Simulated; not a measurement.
# GaAs: a Ga vacancy, part 2 of 4

Aim: put a Ga vacancy into a supercell of GaAs, relax it, and see where its spin, its levels and any extra charge sit.

DFT PBE, scalar-relativistic, plane waves, PAW. The steps go on from the part before.

**4. The neutral defect**

input.yaml reads:

```yaml
crystal:
  lattice:
    - [0.0, 8.48055, 8.48055]
    - [8.48055, 0.0, 8.48055]
    - [8.48055, 8.48055, 0.0]
  atoms:
    - { symbol: Ga, position: [0.0014604668, 0.0017270834, 0.3275994878] }
    - { symbol: Ga, position: [0.0015711918, 0.0018156208, 0.6692298065] }
    - { symbol: Ga, position: [0.0016250677, 0.3273839821, 0.0016426459] }
    - { symbol: Ga, position: [-2.78011e-05, 0.3334106051, 0.3331500725] }
    - { symbol: Ga, position: [0.0016718786, 0.3271394155, 0.6692616998] }
    - { symbol: Ga, position: [0.0015667969, 0.6691054016, 0.0015759007] }
    - { symbol: Ga, position: [0.0014988827, 0.6689771361, 0.3277867772] }
    - { symbol: Ga, position: [-0.0001826571, 0.6667485291, 0.6666721047] }
    - { symbol: Ga, position: [0.3274086928, 0.0017760389, 0.0015981768] }
    - { symbol: Ga, position: [0.3330912536, 0.0001620098, 0.3332186171] }
    - { symbol: Ga, position: [0.3268540827, 0.0019285435, 0.6691659762] }
    - { symbol: Ga, position: [0.3330691825, 0.3333968546, 4.1813e-06] }
    - { symbol: Ga, position: [0.3331378313, 0.3334205694, 0.333241537] }
    - { symbol: Ga, position: [0.3324714095, 0.3327337126, 0.6672814324] }
    - { symbol: Ga, position: [0.3274060609, 0.6691606046, 0.0015758662] }
    - { symbol: Ga, position: [0.3325706003, 0.6673952247, 0.3325959922] }
    - { symbol: Ga, position: [0.3325661402, 0.667399942, 0.6671878465] }
    - { symbol: Ga, position: [0.6689868971, 0.0019050997, 0.001653209] }
    - { symbol: Ga, position: [0.6687618395, 0.0018712186, 0.3274613047] }
    - { symbol: Ga, position: [0.6665414527, 0.0001611566, 0.6666318301] }
    - { symbol: Ga, position: [0.6689252394, 0.3276772332, 0.0015441323] }
    - { symbol: Ga, position: [0.6670814018, 0.3327989293, 0.3325909447] }
    - { symbol: Ga, position: [0.6670441965, 0.3328706418, 0.6671383953] }
    - { symbol: Ga, position: [0.6665705356, 0.6667030223, -4.18424e-05] }
    - { symbol: Ga, position: [0.6672252714, 0.6673951304, 0.3325457943] }
    - { symbol: Ga, position: [0.6665222098, 0.666613588, 0.6666261062] }
    - { symbol: As, position: [0.0786105926, 0.0784667103, 0.0787071235], spin: 0.19 }
    - { symbol: As, position: [0.0830199367, 0.083340817, 0.4168065951], spin: 0.07 }
    - { symbol: As, position: [0.0781850908, 0.0781746698, 0.76517259], spin: 0.19 }
    - { symbol: As, position: [0.0830299104, 0.4168388337, 0.0830751391], spin: 0.07 }
    - { symbol: As, position: [0.0830706693, 0.4167034608, 0.4168821987], spin: 0.07 }
    - { symbol: As, position: [0.0825081117, 0.416150016, 0.7505447309] }
    - { symbol: As, position: [0.0785782271, 0.763651264, 0.0789247902], spin: 0.19 }
    - { symbol: As, position: [0.0825446095, 0.7506529241, 0.4160509178] }
    - { symbol: As, position: [0.0826022641, 0.750685816, 0.7505381305] }
    - { symbol: As, position: [0.4165885026, 0.0833023988, 0.0831138363], spin: 0.07 }
    - { symbol: As, position: [0.4164497579, 0.0832980786, 0.4168591556], spin: 0.07 }
    - { symbol: As, position: [0.4158931343, 0.0826422028, 0.7505011654] }
    - { symbol: As, position: [0.4166458592, 0.416840666, 0.0831110816], spin: 0.07 }
    - { symbol: As, position: [0.4165166111, 0.4168318367, 0.4166907585] }
    - { symbol: As, position: [0.4164544643, 0.4168361245, 0.7497601239] }
    - { symbol: As, position: [0.4159417331, 0.7507767251, 0.0825259324] }
    - { symbol: As, position: [0.4166630716, 0.7499124507, 0.416574172] }
    - { symbol: As, position: [0.4158881677, 0.750916527, 0.7504307121] }
    - { symbol: As, position: [0.7639275913, 0.0788245403, 0.0786350502], spin: 0.19 }
    - { symbol: As, position: [0.7503451056, 0.0827605056, 0.4159748895] }
    - { symbol: As, position: [0.7504506082, 0.0829118166, 0.7505660761] }
    - { symbol: As, position: [0.750559017, 0.4160872463, 0.0825827972] }
    - { symbol: As, position: [0.7497251861, 0.4168382892, 0.4164980795] }
    - { symbol: As, position: [0.7505839601, 0.4160213664, 0.7504742402] }
    - { symbol: As, position: [0.7505268408, 0.7507757224, 0.0825690234] }
    - { symbol: As, position: [0.7504517106, 0.7508501147, 0.4159474145] }
    - { symbol: As, position: [0.7497694057, 0.7501337233, 0.7498900531] }
magnetization:
  spin_polarized: true
basis:
  ecutwfc: 420
  fft_grid_basis: typed
kpoints:
  mp_grid: { grid: [1, 1, 1] }
hamiltonian:
  xc: pbe
  pseudopotentials: { kind: paw }
scf:
  occupations: { method: gaussian, width: 0.05 }
output:
  forces: true
  stress: false
  eigenvalues: true
  bader: true
  write_density: true
  volumetric_format: npy
  populations: true
```

Command:

```
> dft run input.yaml --threads 8 --pin off --max-ram 16384MiB --backend cpu --events-out ev --progress --plain --runs-dir out
```

Standard output:

```text
Warning: RAYON_NUM_THREADS=8 ignored (pool sized by the plan → 8); use --threads N
Engine: dft, x86_64-unknown-linux-gnu
[... 4 set-up lines as earlier in the session ...]
  parameter kappa = 0.804
  parameter beta = 0.06672455060314922
  exchange = pbe_x(kappa = kappa, mu = beta*pi^2/3)
  correlation = pbe_c(beta = beta)
Crystal: 53 atoms, lattice volume = 1219.838 Å³
Basis set: ecut = 420 eV, 23829 PW (Γ), exchange–correlation on 162×162×162 points (8 copies of the dense FFT grid, shifted against one another)
Bands: 447, of which v1, the nominal top of the filled ones, is band 372 counted from 1 (371 counted from 0)
Symmetry: 1 space group operations
Space group: P1 (ITA 1), of the structure as read, at distance tolerance 1.1e-4 Å
Magnetic group: BNS 1.1 (UNI 1), of the structure as read, at distance tolerance 1.1e-4 Å
k-points: 1
Non-local potential: Ga, projectors of the file, l = 0: 2, l = 1: 2, l = 2: 3, l = 3: 1
Non-local potential: As, projectors of the file, l = 0: 2, l = 1: 2, l = 2: 3, l = 3: 1
PAW form: soft (Blöchl's): semilocal exchange-correlation on the pseudo side does not see the compensation charge
PAW one-centre angular grid: Ga, 590 points (default); XC on 64 Gauss nodes
PAW one-centre angular grid: As, 590 points (default); XC on 64 Gauss nodes
Initial density: superposition of atomic densities (chi_scale 0.1, normalization cell)
Starting moments: Σ|m| = 1.18 μB on 10 of 53 sites
Initial wavefunctions: pseudopotential atomic-orbital guess
Functional: x = pbe(κ = 0.804, μ = 0.2195149727645171), c = pbe(β = 0.06672455060314922)
iter 1 solved again at ethr=2.91e-3 eV; its pass at ethr=3.10e-3 eV (dr2=2.16e1 eV) is discarded
SCF iter   1: F=—  HF=-229479.700972 eV  |F-HF|=—  |Δ(HF+E_count)|=         —  Δρ=2.05e-2 (↑2.05e-2 ↓2.01e-2)  dr2=2.16e1  dr2_m=2.11e-1  M=1.097 μB ∫|m|=1.113 μB  β_m=0.30  ethr=2.91e-3  ⟨swp⟩=2.0  Hψ=4322  notcnv=0
preconditioner: auto → Kerker (q_TF=auto, 2.512 Å⁻¹)  [metal: Δε(μ)=0.029 eV  Ē_g=13.992 eV  σ=0.050 eV  W_gap=0.32  n_scr=330 (ndim 8)  ℏωp=23.1 eV  f_vac=0.002  D(μ)=60.38/eV (n_scr^D=536)]
spin=Collinear: Kerker preconditioning applied to the charge; magnetization (m = ρ↑ − ρ↓) channel mixes plain (no charge-response kernel on spin).
SCF iter   2: F=—  HF=-229477.491419 eV  |F-HF|=—  |Δ(HF+E_count)|=    2.21e0  Δρ=1.62e-2 (↑1.62e-2 ↓1.57e-2)  dr2=1.30e1  dr2_m=1.10e-1  M=1.484 μB ∫|m|=1.506 μB  β_m=0.30  ethr=2.90e-3  ⟨swp⟩=2.0  Hψ=1020  notcnv=0
spin-set hold released at iteration 2 (site moments show no strong build): the magnetisation degrees of freedom join the quasi-Newton model from the next iteration; the mixer history was kept
[... 4 lines left out ...]
spin=Collinear: Resta preconditioning applied to the charge; magnetization (m = ρ↑ − ρ↓) channel mixes plain (no charge-response kernel on spin).
[... 5 lines left out ...]
SCF iter  11: F=—  HF=-229475.290832 eV  |F-HF|=—  |Δ(HF+E_count)|=   8.98e-6  Δρ=4.25e-6 (↑3.51e-6 ↓4.25e-6)  dr2=8.97e-7  dr2_m=5.44e-8  M=2.993 μB ∫|m|=3.172 μB  β_m=0.82  ethr=5.63e-10  ⟨swp⟩=2.0  Hψ=1278  notcnv=0  defer=132
SCF iter  12: F=—  HF=-229475.290833 eV  |F-HF|=—  |Δ(HF+E_count)|=   1.35e-6  Δρ=1.83e-6 (↑1.47e-6 ↓1.83e-6)  dr2=2.31e-7  dr2_m=5.09e-9  M=2.993 μB ∫|m|=3.172 μB  β_m=0.79  ethr=1.21e-10  ⟨swp⟩=2.0  Hψ=1500  notcnv=0  defer=132
SCF iter  13: F=-229475.290834 eV  HF=-229475.290834 eV  |F-HF|=4.07e-10  |Δ(HF+E_count)|=   1.35e-7  Δρ=5.82e-7 (↑5.82e-7 ↓5.63e-7)  dr2=1.94e-8  dr2_m=3.52e-10  M=2.993 μB ∫|m|=3.172 μB  ethr=1.35e-11  ⟨swp⟩=11.0  Hψ=4018  notcnv=0
SCF 1 converged in 13 iterations: F = -229475.290834 eV  dr2 = 1.94e-8
SCF converged after 13 iterations
Magnetization: 2.9928 μB (372.9964 up, 370.0036 down)
Absolute magnetization: 3.1453 μB (∫|ρ↑−ρ↓|, with the PAW one-centre terms)
Spin contamination: 0.0087 ħ² per cell (⟨S²⟩ above its minimum at these occupations)
Per-site moments (μB) at R_I (Å): [(0.009634587454204622, 1.0066996061798898), (0.009762170758904823, 1.0070061103452392), (0.009636750502034403, 1.0067682512667653), (-0.00046601198196404887, 1.0101341395666241), (0.009749100883783736, 1.0071922212862037), (0.0096041194927576, 1.0066558504289032), (0.009603028347220708, 1.0065075813221813), (0.005891932599473881, 1.010044919291025), (0.009665622042593929, 1.0063253553697713), (-0.00045272011994549905, 1.010139723966804), (0.009732029533594701, 1.006045607290614), (-0.0004826762039803459, 1.010010460988228), (-0.00046269883229616953, 1.0101232049447308), (0.0008665555380409941, 1.0097029426043707), (0.009576720067808676, 1.0063336691339702), (0.0008687881516862994, 1.0099562266185647), (0.0008657179002454898, 1.0097052078869222), (0.009610729406383358, 1.0064859463823925), (0.009613695591143874, 1.0064735561359228), (0.005897971459890244, 1.0099622900371783), (0.009667416024621204, 1.0065422375164976), (0.0008621893381603502, 1.0098842136096762), (0.0008637695941782854, 1.0096851388965864), (0.005825210285618495, 1.0101264402259724), (0.0008566148696016708, 1.009757309897986), (0.005870158649926154, 1.0099777424292022), (0.18858367664481757, 1.0063253553697713), (0.07209432254446953, 1.0101341395666241), (0.18565682201184874, 1.006045607290614), (0.07225325822208503, 1.010010460988228), (0.07212719280311101, 1.0101232049447308), (0.016560262284411886, 1.0097029426043707), (0.1895638278431088, 1.0063336691339702), (0.01666360719924273, 1.0099562266185647), (0.01656649869976555, 1.0097052078869222), (0.0723644853744464, 1.0102332594666301), (0.07220264410563017, 1.0103464851579187), (0.016700026453523416, 1.0102209501724657), (0.07247769420158363, 1.0103663975287964), (0.013817607297244764, 1.0108176316813426), (0.01380011751741082, 1.0108369695654895), (0.016637821334598926, 1.010134128182525), (0.01381917159038589, 1.0108594064720346), (0.016669160356980014, 1.0101804773341136), (0.18824115349058507, 1.0064735561359228), (0.01669100503090955, 1.0100063847465335), (0.01656552718311718, 1.0096851388965864), (0.016559486661829107, 1.0098842136096762), (0.013805381582199142, 1.0108489459226295), (0.016555543544957512, 1.0099579428606902), (0.016578809052082782, 1.009757309897986), (0.01671065188461199, 1.0101867342458812), (0.00991336050095982, 1.0099622900371783)]
Free energy (F): -229475.290834 eV
Harris-Foulkes:  -229475.290834 eV  (|F-HF|=4.07e-10)
Internal energy: -229475.289993 eV  (E = F + TS)
E sigma→0 (E₀):  -229475.290413 eV
Entropy (-TS):   -0.000840 eV (-0.016 meV/atom)
Fermi energy:    8.266858 eV
--- Per-component energies (eV) ---
  E_band       = -8440.965006
  E_kinetic    = 5831.358082
  E_local      = -104739.411584  (includes V_loc(G=0)·N_el)
  E_nonlocal   = -7038.387895
  E_hartree    = 52823.927111
  E_xc         = -3930.221080
  E_vxc        = -3643.856563  (∫ρ·V_xc dr)
  E_paw        = -101302.689665  (= ΣΔE_a)
  E_vpaw       = -4498.535934  (= ΣTr[D̂ρ^β])
  E_aug_tail   = -0.003443  (compensation charges beyond the density's cutoff)
  E_ewald      = -71119.861519
  E_smearing   = -0.000840  (= −TS)
  E_closure    = -0.000000  (closes the sum)
  Σ components = -229475.290834   (vs F -229475.290834, Δ=0.00e0)
--- Forces (eV/Å), atoms counted from 1 ---
  atom   1  Ga     0.01311975     0.01193950     0.00389074
  atom   2  Ga    -0.01416179    -0.01292227     0.00274913
  atom   3  Ga     0.01010414     0.00330152     0.01164556
  atom   4  Ga    -0.00472032     0.01020594     0.00635263
  atom   5  Ga    -0.00210683    -0.01035208     0.01315191
  atom   6  Ga    -0.00837401     0.00737241    -0.01073893
  atom   7  Ga    -0.00581582     0.00805467    -0.01226908
  atom   8  Ga    -0.00380963     0.00110863     0.00137364
  atom   9  Ga    -0.00118902     0.00988314     0.01393643
  atom  10  Ga     0.00937028    -0.00473248     0.01018324
  atom  11  Ga    -0.01860409     0.00991546     0.02214942
  atom  12  Ga     0.00635360     0.01171851    -0.00498754
  atom  13  Ga    -0.01082305    -0.00605627    -0.00908491
  atom  14  Ga    -0.00454254     0.00493272     0.00158774
  atom  15  Ga    -0.01474323     0.01345536    -0.00042004
  atom  16  Ga    -0.00105084     0.00305876     0.00234788
  atom  17  Ga    -0.00289624     0.00441945     0.00512736
  atom  18  Ga     0.00265515    -0.01467428    -0.01814117
  atom  19  Ga     0.01336742    -0.00195571    -0.01478093
  atom  20  Ga     0.00091253    -0.00903771    -0.00189965
  atom  21  Ga     0.01222116    -0.00975066    -0.00493845
  atom  22  Ga     0.00275801     0.00311899    -0.00002539
  atom  23  Ga     0.00082395    -0.00438064     0.00325265
  atom  24  Ga     0.00379343     0.00159784    -0.00166899
  atom  25  Ga     0.00349618     0.00411119    -0.00142301
  atom  26  Ga    -0.00169308    -0.00873236     0.00164397
  atom  27  As    -0.01245687    -0.02625262    -0.01814875
  atom  28  As     0.00038701     0.00126232    -0.00447565
  atom  29  As     0.02439498     0.00255551    -0.01767568
  atom  30  As     0.00066212     0.00351858    -0.00116328
  atom  31  As    -0.00258142    -0.00000532    -0.00509457
  atom  32  As     0.00165019    -0.00456124     0.00487864
  atom  33  As     0.01701453    -0.02476356     0.01986330
  atom  34  As     0.00883265     0.01606966    -0.00079294
  atom  35  As    -0.00792923    -0.01128759    -0.00206586
  atom  36  As     0.00344171     0.00539694     0.00686889
  atom  37  As    -0.00157135    -0.00973953     0.00173451
  atom  38  As     0.00510780     0.00111647     0.02013212
  atom  39  As     0.00114484    -0.00188020    -0.00204288
  atom  40  As     0.00197403     0.00252497     0.00581126
  atom  41  As    -0.00612733    -0.00163519     0.00801372
  atom  42  As    -0.00620548     0.01901778    -0.00242728
  atom  43  As    -0.00237515     0.00156119    -0.00762754
  atom  44  As    -0.01984337     0.00711520    -0.00883121
  atom  45  As    -0.02149316     0.01668822     0.01776924
  atom  46  As     0.01914343     0.01096129     0.00371899
  atom  47  As    -0.00991998    -0.01041147    -0.00550118
  atom  48  As     0.01317688    -0.00841948     0.00327930
  atom  49  As     0.00740169    -0.00195400    -0.00779315
  atom  50  As     0.00655518    -0.01623309     0.00422477
  atom  51  As    -0.00423993    -0.00992727    -0.01041600
  atom  52  As    -0.00044600     0.00597500    -0.02346150
  atom  53  As    -0.00014311     0.00771014     0.00220708
  max |Σ_I F_I| component: 2.36e-6 eV/Å
--- Band table (eV) ---
[... 2 lines left out ...]
--- Löwdin populations: 53 sites ---
  site symbol       q [e]    m [muB]
     0     Ga     12.9095     0.0037
     1     Ga     12.9096     0.0041
     2     Ga     12.9097     0.0037
     3     Ga     12.8899    -0.0096
     4     Ga     12.9096     0.0040
     5     Ga     12.9097     0.0036
     6     Ga     12.9096     0.0036
     7     Ga     12.8890     0.0112
     8     Ga     12.9098     0.0038
     9     Ga     12.8900    -0.0096
    10     Ga     12.9098     0.0040
    11     Ga     12.8899    -0.0096
    12     Ga     12.8899    -0.0096
    13     Ga     12.8900    -0.0014
    14     Ga     12.9097     0.0035
    15     Ga     12.8901    -0.0014
    16     Ga     12.8900    -0.0014
    17     Ga     12.9096     0.0037
    18     Ga     12.9095     0.0037
    19     Ga     12.8888     0.0112
    20     Ga     12.9099     0.0038
    21     Ga     12.8900    -0.0014
    22     Ga     12.8900    -0.0014
    23     Ga     12.8889     0.0110
    24     Ga     12.8900    -0.0014
    25     Ga     12.8888     0.0111
    26     As     15.0639     0.3916
    27     As     15.0354     0.1418
    28     As     15.0642     0.3847
    29     As     15.0349     0.1420
    30     As     15.0353     0.1418
    31     As     15.0629     0.0309
    32     As     15.0639     0.3941
    33     As     15.0627     0.0311
    34     As     15.0628     0.0309
    35     As     15.0351     0.1422
    36     As     15.0354     0.1419
    37     As     15.0630     0.0311
    38     As     15.0350     0.1424
    39     As     15.0651     0.0272
    40     As     15.0652     0.0272
    41     As     15.0628     0.0311
    42     As     15.0652     0.0273
    43     As     15.0630     0.0311
    44     As     15.0640     0.3907
    45     As     15.0628     0.0312
    46     As     15.0628     0.0309
    47     As     15.0628     0.0309
    48     As     15.0653     0.0272
    49     As     15.0628     0.0309
    50     As     15.0628     0.0310
    51     As     15.0628     0.0312
    52     As     15.0629     0.0177
  spilling = 0.001458 (of n_electrons = 743.000000)
--- Bader charges: 53 sites ---
  site symbol  charge [e]  shift [e]    m [muB]
     0     Ga      0.7279     0.0005     0.0177
     1     Ga      0.7272     0.0005     0.0179
     2     Ga      0.7277     0.0005     0.0177
     3     Ga      0.7607     0.0008    -0.0016
     4     Ga      0.7272     0.0005     0.0179
     5     Ga      0.7280     0.0006     0.0177
     6     Ga      0.7283     0.0006     0.0177
     7     Ga      0.7701     0.0007     0.0091
     8     Ga      0.7278     0.0006     0.0178
     9     Ga      0.7606     0.0008    -0.0016
    10     Ga      0.7275     0.0006     0.0179
    11     Ga      0.7607     0.0008    -0.0017
    12     Ga      0.7607     0.0008    -0.0016
    13     Ga      0.7696     0.0008     0.0012
    14     Ga      0.7278     0.0006     0.0177
    15     Ga      0.7696     0.0008     0.0012
    16     Ga      0.7696     0.0008     0.0012
    17     Ga      0.7277     0.0006     0.0177
    18     Ga      0.7282     0.0006     0.0177
    19     Ga      0.7702     0.0007     0.0091
    20     Ga      0.7276     0.0006     0.0178
    21     Ga      0.7696     0.0008     0.0012
    22     Ga      0.7697     0.0008     0.0012
    23     Ga      0.7701     0.0007     0.0089
    24     Ga      0.7697     0.0008     0.0012
    25     Ga      0.7702     0.0007     0.0090
    26     As     -0.5464     0.0005     0.3703
    27     As     -0.7149     0.0005     0.1311
    28     As     -0.5443     0.0005     0.3641
    29     As     -0.7144     0.0005     0.1314
    30     As     -0.7147     0.0005     0.1312
    31     As     -0.7642     0.0007     0.0301
    32     As     -0.5472     0.0005     0.3725
    33     As     -0.7639     0.0007     0.0303
    34     As     -0.7640     0.0007     0.0301
    35     As     -0.7145     0.0005     0.1316
    36     As     -0.7148     0.0005     0.1312
    37     As     -0.7642     0.0007     0.0303
    38     As     -0.7144     0.0005     0.1317
    39     As     -0.7664     0.0007     0.0245
    40     As     -0.7665     0.0007     0.0245
    41     As     -0.7641     0.0007     0.0302
    42     As     -0.7664     0.0007     0.0245
    43     As     -0.7642     0.0007     0.0303
    44     As     -0.5463     0.0005     0.3695
    45     As     -0.7640     0.0007     0.0303
    46     As     -0.7641     0.0007     0.0301
    47     As     -0.7641     0.0007     0.0301
    48     As     -0.7665     0.0007     0.0245
    49     As     -0.7641     0.0007     0.0301
    50     As     -0.7641     0.0007     0.0301
    51     As     -0.7640     0.0007     0.0303
    52     As     -0.7675     0.0008     0.0176
  estimated error of the sums over rays = 5.7e-4 e
```

Wall time 2.4 min (8 threads of AMD EPYC 7R43 (Zen 3), shared host); peak memory 3.2 GiB.

Spin density, up less down.

Spin density, up less down in a lattice plane of the grid's cell (edges 11.99 and 11.99 Å, at 0.000 of the third edge), which holds Ga.

Values in 10⁻³ e/Å³, 12 rows by 12 columns:
```
10.80 11.19  0.83  0  1.18  1.34  0.10  0.10  1.29  1.25  0.05  0.75
14.30 73.49 14.63  0.01  0.75  3.18  0.18 -0.02  0.19  3.21  0.74  0.05
 2.76 10.75 10.72  2.74  1.26  3.16  3.59  1.45  1.46  3.55  3.13  1.26
17.95  3.69 10.30  3.56 16.29  1.34  0.19  1.36  3.72  1.43  0.18  1.29
 4.09  0.15 -0.07 -0.14  0.06  4.14  0.09 -0.01  1.37  1.44 -0.02  0.10
 4.36 15.22  4.64 -0.30  4.70 15.28  4.34  0.10  0.20  3.67  0.18  0.11
 4.11 15.05  5.88 -0.35 -0.21  5.85 15.38  4.15  1.33  3.13  3.07  1.32
18.30  0.12  4.47 -0.34 12.57 -0.20  4.65 -0.07 16.57  1.23  0.75  1.17
 2.60  3.71 -0.09 -0.31 -0.34 -0.35 -0.31 -0.10  3.68  2.56 -0.01 -0.01
14.40 11.65 10.56 -0.11  4.52  5.95  4.64 -0.05 10.44 10.67 14.73  0.83
10.69 73.51 11.59  3.64  0.18 15.06 15.35  0.12  3.64 10.61 73.81 10.94
-0.17 10.66 14.35  2.61 18.29  4.12  4.36  4.12 18.21  2.58 14.26 10.50
```
Columns run along the first of these edges and rows up along the second, over one cell in 12 and 12 even steps from the bottom left corner. Atoms in the plane (fractional): Ga at (0.00, 0.33), Ga at (0.00, 0.67), Ga at (0.33, 0.00), Ga at (0.33, 0.33), Ga at (0.33, 0.67), Ga at (0.67, 0.00), Ga at (0.67, 0.33), Ga at (0.67, 0.67).

**What does the spin density show?**

The supercell carries 3.0 μB.
The unpaired spin is partly localised: about 50 % lies on the atoms within 3.2 Å of the site, which are 10 % of all atoms; the largest shares are on four As atoms 2.3 Å from the site (50 % together).

Density of the defect cell less that of the perfect one in a lattice plane of the grid's cell (edges 11.99 and 11.99 Å, at 0.000 of the third edge), which holds Ga.

Ten even steps from ' ' (-49.22 e/Å³) to '@' (4.66 e/Å³):
```
%%%%@@@@@@@@@@@@@@@@@@@@@@@@@@@@@@@@@@@@@@@@@@@@
@@@@@@@@@@@@@@@@@@@@@@@@@@@@@@@@@@@@@@@@@@@@@@@@
@@@@@@@@@@@@@@@@@@@@@@@@@@@@@@@@@@@@@@@@@@@@@@@@
@@@@@@@@@@@@@@@@@@@@@@@@@@@@@@@@@@@@@@@@@@@@@@@@
@@@@@@@@@@@@@@@@@@@@@@@@@@@@@@@@@@@@@@@@@@@@@@@@
@@@@@@@@@@@@@@@@@@@@@@@@@@@@@@@@@@@@@@@@@@@@@@@@
%%@@@@@@@@@@@@@@%%%%@@@@@@@@@@@@@@@@@@@@@@@@@@@@
@@@@@@@@@@@@@@@@@@@@@@@@@@@@@@@@@@@@@@@@@@@@@@@@
@@@@@@@@@@@@@@@@@@@@@@@@@@@@@@@@@@@@@@@@@@@@@@@@
@@@@@@@@@@@@@@@@@@@@@@@@@@@@@@@@@@@@@@@@@@@@@@@@
@@@@@@@@@@@@@@@@@@@@@@@@@@@@@@@@@@@@@@@@@@@@@@@@
@@@@@@@@@@@@@@@@@@@@@@@@@@@@@@@@@@@@@@@@@@@@@@@@
%%@@@@@@@@@@@@@@@@@@@@@@@@@@@@%%%%@@@@@@@@@@@@%%
@@@@@@@@@@@@@@@@@@@@@@@@@@@@@@@@@@@@@@@@@@@@@@@@
@@@@@@@@@@@@@@@@@@@@@@@@@@@@@@@@@@@@@@@@@@@@@@@@
@@@@@@@@@@@@@@@@@@@@@@@@@@@@@@@@@@@@@@@@@@@@@@@@
@@@@@@@@@@@@@@@@@@@@@@@@@@@@@@@@@@@@@@@@@@@@@@@@
@@@@@@@@@@@@@@@@@@@@@@@@@@@@@@@@@@@@@@@@@@@@@@@@
%%@@@@@@@@@@@@@@@@@@@@@@@@@@@@@@@@@@@@@@@@@@@@%%
  %%@@@@@@@@@@@@%%%%@@@@@@@@@@%%%%@@@@@@@@@@@@%%
```
Columns run along the first of these edges and rows up along the second, over one cell in 24 and 20 even steps from the bottom left corner. Atoms in the plane (fractional): Ga at (0.00, 0.33), Ga at (0.00, 0.67), Ga at (0.33, 0.00), Ga at (0.33, 0.33), Ga at (0.33, 0.67), Ga at (0.67, 0.00), Ga at (0.67, 0.33), Ga at (0.67, 0.67).

(Part 2 of 4 ends here.)
